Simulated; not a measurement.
# CH₃BFN: inputs that go wrong

Aim: try 3 inputs for CH₃BFN as typed, read how each ends, and find what has to change.

The runs use an electronic-structure code, Gaussian basis; the settings change from run to run.

**1. The relaxed structure**

The structure was relaxed beforehand with PBE0-D4 in a triple-zeta def2 set.

SMILES `C=NBF`, 7 atoms, charge 0, spin multiplicity 1.

Atoms are counted from 1 here; the program's logs count them from 0.

Bond lengths: C1–N2 1.238 Å, C1–H5 1.096 Å, C1–H6 1.096 Å, N2–B3 1.369 Å, B3–F4 1.338 Å, B3–H7 1.196 Å. Angles: N2–C1–H5 121.8°, N2–C1–H6 121.8°, H5–C1–H6 116.5°, C1–N2–B3 177.6°, N2–B3–F4 120.3°, N2–B3–H7 119.9°, F4–B3–H7 119.9°.

Coordinates:

```xyz
7

C    -0.6483    1.1218   -0.0856
N    -0.0405    0.0461   -0.0114
B     0.6807   -1.1144    0.0808
F     0.1162   -2.2864   -0.2323
H    -0.6519    1.7208   -1.0039
H    -1.2142    1.5246    0.7626
H     1.8193   -1.0804    0.4441
```

**2. Try 1**

File in.yaml:

```yaml
crystal:
  periodic: [false, false, false]
  atoms:
    - {symbol: C, position_ang: [-0.648318, 1.121805, -0.085640]}
    - {symbol: N, position_ang: [-0.040515, 0.046053, -0.011441]}
    - {symbol: B, position_ang: [0.680735, -1.114428, 0.080826]}
    - {symbol: F, position_ang: [0.116167, -2.286420, -0.232296]}
    - {symbol: H, position_ang: [-0.651911, 1.720763, -1.003911]}
    - {symbol: H, position_ang: [-1.214213, 1.524552, 0.762586]}
    - {symbol: H, position_ang: [1.819255, -1.080424, 0.444075]}
basis:
  gaussian: {orbitals: 6-31G}
magnetization: {spin_polarized: true, initial_magnetization: 1}
hamiltonian: {xc: {name: revPBE}, dispersion: d4}
scf: {lower_state_search: off}
```

Command:

```sh
$ dft run in.yaml --threads 2 --pin off --events-out ev --progress --plain --max-ram 4352MiB
```

What it wrote:

```text
Error: a molecule whose nuclei and cores have a total charge of 30 cannot have a net charge of 0 together with 1 unpaired electrons
```

Wall time 0.05 s (2 threads of Arm Neoverse V1, shared host).

What is wrong: Refused before any calculation. The number of unpaired electrons doesn't fit the electron count. Fix: make charge and initial_magnetization agree: an even electron count takes an even number of unpaired electrons.

**3. Try 2**

File in.yaml:

```yaml
crystal:
  periodic: [false, false, false]
  atoms:
    - {symbol: C, position_ang: [-0.648318, 1.121805, -0.085640]}
    - {symbol: N, position_ang: [-0.040515, 0.046053, -0.011441]}
    - {symbol: B, position_ang: [0.680735, -1.114428, 0.080826]}
    - {symbol: F, position_ang: [0.116167, -2.286420, -0.232296]}
    - {symbol: H, position_ang: [-0.651911, 1.720763, -1.003911]}
    - {symbol: h, position_ang: [-1.214213, 1.524552, 0.762586]}
    - {symbol: H, position_ang: [1.819255, -1.080424, 0.444075]}
basis:
  gaussian: {orbitals: def2-TZVP, point_charges: [{charge: 1.00, position_ang: [5.125, -0.086, -0.555]}]}
total_charge: 1
magnetization: {spin_polarized: true, initial_magnetization: 1}
hamiltonian: {xc: {name: SVWN5}}
accuracy: high
scf: {lower_state_search: full}
```

Launched as before.

What it wrote:

```text
Error: YAML parse error: error: line 9 column 16: `h` is not an element symbol (H … Og, case-exact)
  --> <input>:9:16
   |
 7 |     - {symbol: F, position_ang: [0.116167, -2.286420, -0.232296]}
 8 |     - {symbol: H, position_ang: [-0.651911, 1.720763, -1.003911]}
 9 |     - {symbol: h, position_ang: [-1.214213, 1.524552, 0.762586]}
   |                ^ `h` is not an element symbol (H … Og, case-exact)
10 |     - {symbol: H, position_ang: [1.819255, -1.080424, 0.444075]}
11 | basis:
   |
```

Run time: 0.05 s. Hardware: 2 threads of Arm Neoverse V1, shared host.

**Diagnosis.** Refused before any calculation. An element symbol is wrong. It also asks for charge 1 and multiplicity 2, another species or state than the molecule above. Fix: correct the symbol, and remove the point charge, and set charge and spin to those of the species named.

**4. Try 3**

File in.yaml:

```yaml
crystal:
  periodic: [false, false, false]
  atoms:
    - {symbol: C, position_ang: [-0.859569, 1.137563, -0.023029]}
    - {symbol: N, position_ang: [-0.212063, 0.314855, 0.125855]}
    - {symbol: B, position_ang: [0.650480, -1.162989, 0.055055]}
    - {symbol: F, position_ang: [0.325805, -2.366184, -0.208697]}
    - {symbol: H, position_ang: [-0.622389, 1.771164, -0.895359]}
    - {symbol: H, position_ang: [-1.304060, 1.422607, 0.780409]}
    - {symbol: H, position_ang: [2.068876, -0.996807, 0.472973]}
basis:
  gaussian: {orbitals: def2-SVP, fitting: {mean_field: cc-pVTZ-jkfit}}
total_charge: 1
magnetization: {spin_polarized: true, initial_magnetization: 1}
hamiltonian: {xc: {name: HF}}
scf: {lower_state_search: full}
relax: {f_tol: 0.0001, max_steps: 2}
```

Same command.

What it wrote:

```text
Functional definition: HF
  name "HF"
  cite "Fock, Z. Phys. 61, 126 (1930) doi:10.1007/BF01340294"
  parent pbe
  exchange = exact_x
  correlation = 0
406 factors; integrals over basis functions are off by at most 1.3e-1 eV
mean field evaluation 1: about -5916.0282 eV, gradient 3.5e1 eV
mean field evaluation 2: about -5919.6413 eV, gradient 2.2e1 eV
mean field evaluation 4: about -5921.2578 eV, gradient 1.4e0 eV
mean field evaluation 8: about -5921.3092 eV, gradient 7.0e-3 eV
mean field evaluation 16: about -5920.6147 eV, gradient 5.5e0 eV
mean field evaluation 32: about -5917.1797 eV, gradient 2.7e-1 eV
mean field -5921.30922739 eV, -217.6041004989 hartree, gradient 2.0e-5 eV, S^2 0.781653; 3 other end points of the search recorded, 0 dependent functions left out
the calculation of the forces begins
reference -5921.30922739 eV, -217.6041004989 hartree; 15, 14 occupied and 56, 57 virtual orbitals, 406 factors
relax step   1: F+E_penalty+E_count = -5921.30922739 eV  Δ(F+E_penalty+E_count) = +0.000e0 eV  max|allowed force component| = 2.547e1 eV/Å  Δτ_max = 0.0000 Å  (142 SCF iters, accepted)
these checks for a lower state are left out or cut short: starts, cluster_reference, orbital_swaps, neighbouring_geometries, increment
406 factors; integrals over basis functions are off by at most 1.4e-1 eV
mean field -5925.59024362 eV, -217.7614249436 hartree, gradient 1.1e-5 eV, S^2 0.860473; 0 other end points of the search recorded, 0 dependent functions left out
the calculation of the forces begins
reference -5925.59024362 eV, -217.7614249436 hartree; 15, 14 occupied and 56, 57 virtual orbitals, 406 factors
relax step   2: F+E_penalty+E_count = -5925.59024362 eV  Δ(F+E_penalty+E_count) = -4.281e0 eV  max|allowed force component| = 1.953e0 eV/Å  Δτ_max = 0.1973 Å  (47 SCF iters, accepted)
Error: geometry relaxation did not converge after 2 steps: max|allowed force component| = 1.95e0 eV/Å (threshold 1.0e-4). Raise `relax.max_steps` over both its present limit and 2, loosen `relax.f_tol`, or start from a geometry closer to equilibrium. Where this run's directory can be resumed (`checkpoint.write`), a resume goes on for up to `relax.max_steps` more
```

Run time: 1.4 s. Hardware: 2 threads of Arm Neoverse V1, shared host.

Diagnosis: It stopped unconverged. The relaxation is allowed too few steps for its threshold. The start was also shaken off the relaxed geometry, so there is far to go. It also asks for charge 1 and multiplicity 2, another species or state than the molecule above. Its coordinates are also moved off the relaxed structure. Cure: raise relax.max_steps, and set charge and spin to those of the species named.

**5. How the tries ended**

```tsv
try	level	ended	cause	time
1	revPBE/6-31G	refused	the number of unpaired electrons doesn't fit the electron count	0.05 s
2	SVWN5/def2-TZVP	refused	an element symbol is wrong	0.05 s
3	HF/def2-SVP	not converged	the relaxation is allowed too few steps for its threshold	1.4 s
```

2 refused, 1 not converged. A refusal costs next to no computing time.
